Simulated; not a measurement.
# CH₆BNOSi: one molecule under many settings, part 2 of 2

Gaussian basis; the settings change from run to run. The steps go on from the part before.

## Step 7: r2SCANh/6-31++G**

This run has multiplicity 3, restricted open-shell orbitals, coordinates scaled by 1.12, D3(BJ) with three-body dispersion.

File in.yaml:

```yaml
crystal:
  periodic: [false, false, false]
  atoms:
    - {symbol: B, position_ang: [-0.759452, 1.914353, 1.145590]}
    - {symbol: Si, position_ang: [0.331624, 0.341408, 0.028733]}
    - {symbol: O, position_ang: [1.758843, 1.024185, -0.916175]}
    - {symbol: C, position_ang: [-0.663984, -1.334407, -0.678880]}
    - {symbol: N, position_ang: [0.321048, -1.472350, 0.661100]}
    - {symbol: H, position_ang: [-1.491844, 1.570314, 2.209385]}
    - {symbol: H, position_ang: [-0.793249, 3.181006, 0.718580]}
    - {symbol: H, position_ang: [2.305356, 0.359364, -1.558243]}
    - {symbol: H, position_ang: [-1.835234, -1.607802, -0.487043]}
    - {symbol: H, position_ang: [-0.241644, -1.792104, -1.731968]}
    - {symbol: H, position_ang: [1.141784, -2.247807, 0.631993]}
basis:
  gaussian: {orbitals: "6-31++G**"}
magnetization: {spin_polarized: false, initial_magnetization: 2}
hamiltonian: {xc: {name: r2SCANh}, dispersion: d3bjatm}
output: {forces: true}
```

On the command line:

```console
$ dft run in.yaml --threads 4 --pin off --events-out ev --progress --plain --max-ram 10444MiB
```

The log of the run, cut to the lines that bear on the results:

```text
Functional definition: r2SCANh
  name "r2SCANh"
  cite "Bursch, Neugebauer, Ehlert & Grimme, J. Chem. Phys. 156, 134105 (2022) doi:10.1063/5.0086040"
  cite "Furness, Kaplan, Ning, Perdew & Sun, J. Phys. Chem. Lett. 11, 8208 (2020) doi:10.1021/acs.jpclett.0c02405"
  cite "Furness, Kaplan, Ning, Perdew & Sun, J. Phys. Chem. Lett. 11, 9248 (2020) doi:10.1021/acs.jpclett.0c03077"
  parent r2scan
[...]
1209 factors; integrals over basis functions are off by at most 1.4e-3 eV
[...]
mean field -13215.49513422 eV, -485.6604883982 hartree, gradient 3.1e-5 eV, S^2 2.000000; 6 other end points of the search recorded, 0 dependent functions left out
[...]
reference -13215.49519782 eV, -485.6604907355 hartree; 24, 22 occupied and 111, 113 virtual orbitals, 1209 factors
Total energy: -13215.55925028 eV, -485.6628446199 hartree
[...]
Atom 1 at     0.331624     0.341408     0.028733 Å, force     0.511304     1.574201     0.910186 eV/Å
Atom 2 at     1.758843     1.024185    -0.916175 Å, force    -0.561325    -3.913446    -0.827354 eV/Å
Atom 3 at    -0.663984    -1.334407    -0.678880 Å, force     0.795744    -2.419089     0.028923 eV/Å
Atom 4 at     0.321048    -1.472350     0.661100 Å, force     0.420614     0.070024    -3.245752 eV/Å
Atom 5 at    -1.491844     1.570314     2.209385 Å, force     1.486543     0.153545    -1.975395 eV/Å
Atom 6 at    -0.793249     3.181006     0.718580 Å, force     0.512914    -2.438271     0.453365 eV/Å
Atom 7 at     2.305356     0.359364    -1.558243 Å, force    -2.093969     2.238962     2.466355 eV/Å
Atom 8 at    -1.835234    -1.607802    -0.487043 Å, force     2.997849     1.316565    -0.301332 eV/Å
Atom 9 at    -0.241644    -1.792104    -1.731968 Å, force    -1.032885     0.754478     2.826616 eV/Å
Atom 10 at     1.141784    -2.247807     0.631993 Å, force    -2.314329     2.350475    -0.506113 eV/Å
Dipole moment:     0.337910    -1.281258    -0.725142 e Å
```

It took 11 s on 4 threads of Arm Neoverse V2, shared host; peak memory 0.48 GiB.

Largest force 4.039 eV/Å, dipole 7.26 D.

## Step 8: CCSDT/6-31G

This run has density fitting with def2-universal-jkfit, a point charge of -1.00 e beside it.

File in.yaml:

```yaml
crystal:
  periodic: [false, false, false]
  atoms:
    - {symbol: B, position_ang: [-0.678082, 1.709243, 1.022849]}
    - {symbol: Si, position_ang: [0.296093, 0.304829, 0.025654]}
    - {symbol: O, position_ang: [1.570396, 0.914451, -0.818014]}
    - {symbol: C, position_ang: [-0.592843, -1.191435, -0.606142]}
    - {symbol: N, position_ang: [0.286650, -1.314599, 0.590267]}
    - {symbol: H, position_ang: [-1.332004, 1.402066, 1.972665]}
    - {symbol: H, position_ang: [-0.708258, 2.840184, 0.641589]}
    - {symbol: H, position_ang: [2.058353, 0.320860, -1.391289]}
    - {symbol: H, position_ang: [-1.638602, -1.435538, -0.434860]}
    - {symbol: H, position_ang: [-0.215754, -1.600093, -1.546400]}
    - {symbol: H, position_ang: [1.019450, -2.006970, 0.564280]}
basis:
  gaussian: {orbitals: 6-31G, fitting: {mean_field: def2-universal-jkfit}, point_charges: [{charge: -1.00, position_ang: [6.328, 0.635, -0.591]}]}
hamiltonian: {xc: {name: HF}}
correlation: {method: ccsdt}
```

The command is unchanged.

The log of the run, cut to the lines that bear on the results:

```text
Functional definition: HF
  name "HF"
  cite "Fock, Z. Phys. 61, 126 (1930) doi:10.1007/BF01340294"
  parent pbe
[...]
540 factors; integrals over basis functions are off by at most 4.8e-2 eV
[...]
mean field -13172.93403006 eV, -484.0963966693 hartree, gradient 2.7e-6 eV, S^2 0.000000; 0 other end points of the search recorded, 0 dependent functions left out
9 core orbitals not correlated: weight in the atoms' cores, before any rotation towards them, 1.000 or more for the frozen orbitals, at most 0.000 for the correlated occupied ones
reference -13172.93403006 eV, -484.0963966693 hartree; 14, 14 occupied and 38, 38 virtual orbitals, 540 factors
second order -11.53210030 eV of doubles, -0.00000000 eV of singles
cycle   1  -11.96454044 eV  change   -4.3e-1 eV  update   1.1e-1
[...]
cycle  17  -12.86385500 eV  change   -2.5e-6 eV  update   2.6e-6
Total energy: -13185.79788506 eV, -484.5691346211 hartree
```

Wall time 52 s (4 threads of Arm Neoverse V2, shared host); peak memory 1.5 GiB.

T1 0.015.

## Step 9: B2GP-PLYP/6-31G*

Changes to in.yaml since step 8:

```diff
@@ -15,4 +15,3 @@
 basis:
-  gaussian: {orbitals: 6-31G, fitting: {mean_field: def2-universal-jkfit}, point_charges: [{charge: -1.00, position_ang: [6.328, 0.635, -0.591]}]}
-hamiltonian: {xc: {name: HF}}
-correlation: {method: ccsdt}
+  gaussian: {orbitals: "6-31G*"}
+hamiltonian: {xc: {name: B2GP-PLYP}}
```

The command is unchanged.

The log of the run, cut to the lines that bear on the results:

```text
Functional definition: B2GP-PLYP
  name "B2GP-PLYP"
  cite "Karton, Tarnopolsky, Lamère, Schatz & Martin, J. Phys. Chem. A 112, 12868 (2008) doi:10.1021/jp801805p"
  cite "Becke, Phys. Rev. A 38, 3098 (1988) doi:10.1103/PhysRevA.38.3098"
  cite "Lee, Yang & Parr, Phys. Rev. B 37, 785 (1988) doi:10.1103/PhysRevB.37.785"
[...]
903 factors; integrals over basis functions are off by at most 8.6e-4 eV
[...]
mean field -13205.11819367 eV, -485.2791428669 hartree, gradient 3.9e-6 eV, S^2 0.000000; 0 other end points of the search recorded, 0 dependent functions left out
9 core orbitals not correlated: weight in the atoms' cores, before any rotation towards them, 1.000 or more for the frozen orbitals, at most 0.000 for the correlated occupied ones
reference -13205.11830650 eV, -485.2791470132 hartree; 14, 14 occupied and 68, 68 virtual orbitals, 903 factors
second order -19.74748655 eV of doubles, -0.00000000 eV of singles
Total energy: -13212.22740166 eV, -485.5404014416 hartree
```

It took 1.4 s on 4 threads of Arm Neoverse V2, shared host.

## Step 10: B97M-V/aug-cc-pVDZ

Options: atoms shaken by 0.03 Å, a grid of angular degree 23, relativity set to scalar.

File in.yaml:

```yaml
crystal:
  periodic: [false, false, false]
  atoms:
    - {symbol: B, position_ang: [-0.692120, 1.698109, 1.011756]}
    - {symbol: Si, position_ang: [0.311424, 0.289396, 0.015798]}
    - {symbol: O, position_ang: [1.556995, 0.910572, -0.859406]}
    - {symbol: C, position_ang: [-0.573960, -1.186470, -0.627785]}
    - {symbol: N, position_ang: [0.297705, -1.308625, 0.543148]}
    - {symbol: H, position_ang: [-1.386245, 1.435165, 1.960272]}
    - {symbol: H, position_ang: [-0.744455, 2.842518, 0.650327]}
    - {symbol: H, position_ang: [2.087178, 0.285211, -1.424740]}
    - {symbol: H, position_ang: [-1.671266, -1.347048, -0.445588]}
    - {symbol: H, position_ang: [-0.185154, -1.562098, -1.556488]}
    - {symbol: H, position_ang: [1.040501, -1.963384, 0.585967]}
basis:
  gaussian: {orbitals: aug-cc-pVDZ, final_grid: {core_spheres: 8, valence_spheres: 7, degree: 23}}
hamiltonian: {xc: {name: B97M-V}, pseudopotentials: {relativity: scalar}}
output: {forces: true}
```

Launched as before.

The log of the run, cut to the lines that bear on the results:

```text
Functional definition: B97M-V
  name "B97M-V"
  cite "Mardirossian & Head-Gordon, J. Chem. Phys. 142, 074111 (2015) doi:10.1063/1.4907719"
  cite "Becke, J. Chem. Phys. 107, 8554 (1997) doi:10.1063/1.475007"
  cite "Vydrov & Van Voorhis, J. Chem. Phys. 133, 244103 (2010) doi:10.1063/1.3521275"
  # Of w^i u^j: cxij and so on, Table III.
[...]
  gx(w, u) = cx00 + cx01*u + cx02*u^2 + (cx10 + cx11*u)*w
  gss(w, u) = css00 + css02*u^2 + css10*w + (css32*w^3 + css42*w^4)*u^2
  gos(w, u) = cos00 + cos01*u + cos03*u^3 + cos10*w + cos32*w^3*u^2
[...]
      + integral(e_c_pw_mod_opposite_spin*gos(b97_w_opposite, b97_u_opposite)) + vv10(b, c)
1543 factors; their error is unknown
[...]
mean field -13240.13088453 eV, -486.5658355236 hartree, gradient 1.4e-5 eV, S^2 0.000000; 0 other end points of the search recorded, 0 dependent functions left out
[...]
Atom 1 at     0.311424     0.289396     0.015798 Å, force    -0.860144     1.873163     0.514220 eV/Å
Atom 2 at     1.556995     0.910572    -0.859406 Å, force     1.966319    -0.541673    -1.605732 eV/Å
Atom 3 at    -0.573960    -1.186470    -0.627785 Å, force    -1.550030    -0.113656     0.111703 eV/Å
Atom 4 at     0.297705    -1.308625     0.543148 Å, force    -0.388689    -0.748498     1.340828 eV/Å
Atom 5 at    -1.386245     1.435165     1.960272 Å, force     0.123094    -0.168103    -0.116651 eV/Å
Atom 6 at    -0.744455     2.842518     0.650327 Å, force     0.115377    -0.066371    -0.107962 eV/Å
Atom 7 at     2.087178     0.285211    -1.424740 Å, force    -0.997848     1.069628     1.022876 eV/Å
Atom 8 at    -1.671266    -1.347048    -0.445588 Å, force     1.100256    -0.175562    -0.231433 eV/Å
Atom 9 at    -0.185154    -1.562098    -1.556488 Å, force    -0.027764    -0.322968    -0.653417 eV/Å
Atom 10 at     1.040501    -1.963384     0.585967 Å, force     0.502100    -0.746943    -0.235814 eV/Å
Dipole moment:     0.251567    -0.244002    -0.218166 e Å
```

It took 4 s on 4 threads of Arm Neoverse V2, shared host; peak memory 0.26 GiB.

Largest force 2.596 eV/Å, dipole 1.98 D.

## Step 11: The runs in one table

```tsv
level	charge	multiplicity	geometry	functions	energy (eV)	time
revPBE/def2-TZVPD	0	3	relaxed	248	-13221.887	55 s
wPBEh/def2-TZVPD	0	1	relaxed	248	-13218.916	3.4 s
wB97X/cc-pVDZ	0	1	relaxed	104	-13223.207	11 s
RPA/cc-pVTZ	1	2	relaxed	238	-13202.671	39 s
revPBE/def2-SVP	0	1	scaled	104	-13211.594	0.95 s
r2SCANh/6-31++G**	0	3	scaled	135	-13215.559	11 s
CCSDT/6-31G	0	1	relaxed, point charge	61	-13185.798	52 s
B2GP-PLYP/6-31G*	0	1	relaxed	91	-13212.227	1.4 s
B97M-V/aug-cc-pVDZ	0	1	shaken	173	-13240.131	4 s
```

## Step 12: What came out

What follows sums up all 2 parts.

```
                                         quantity                    value
                                             runs                        9
                                         quickest  revPBE/def2-SVP, 0.95 s
                                          slowest  revPBE/def2-TZVPD, 55 s
spread of total energies, same state and geometry                  11.0 eV
```

Run time spans a factor of 58, from revPBE/def2-SVP to revPBE/def2-TZVPD. The jobs differ in tasks and options as well as level. Total energies at one charge and spin differ by 11 eV between levels, so only differences within one level mean anything.
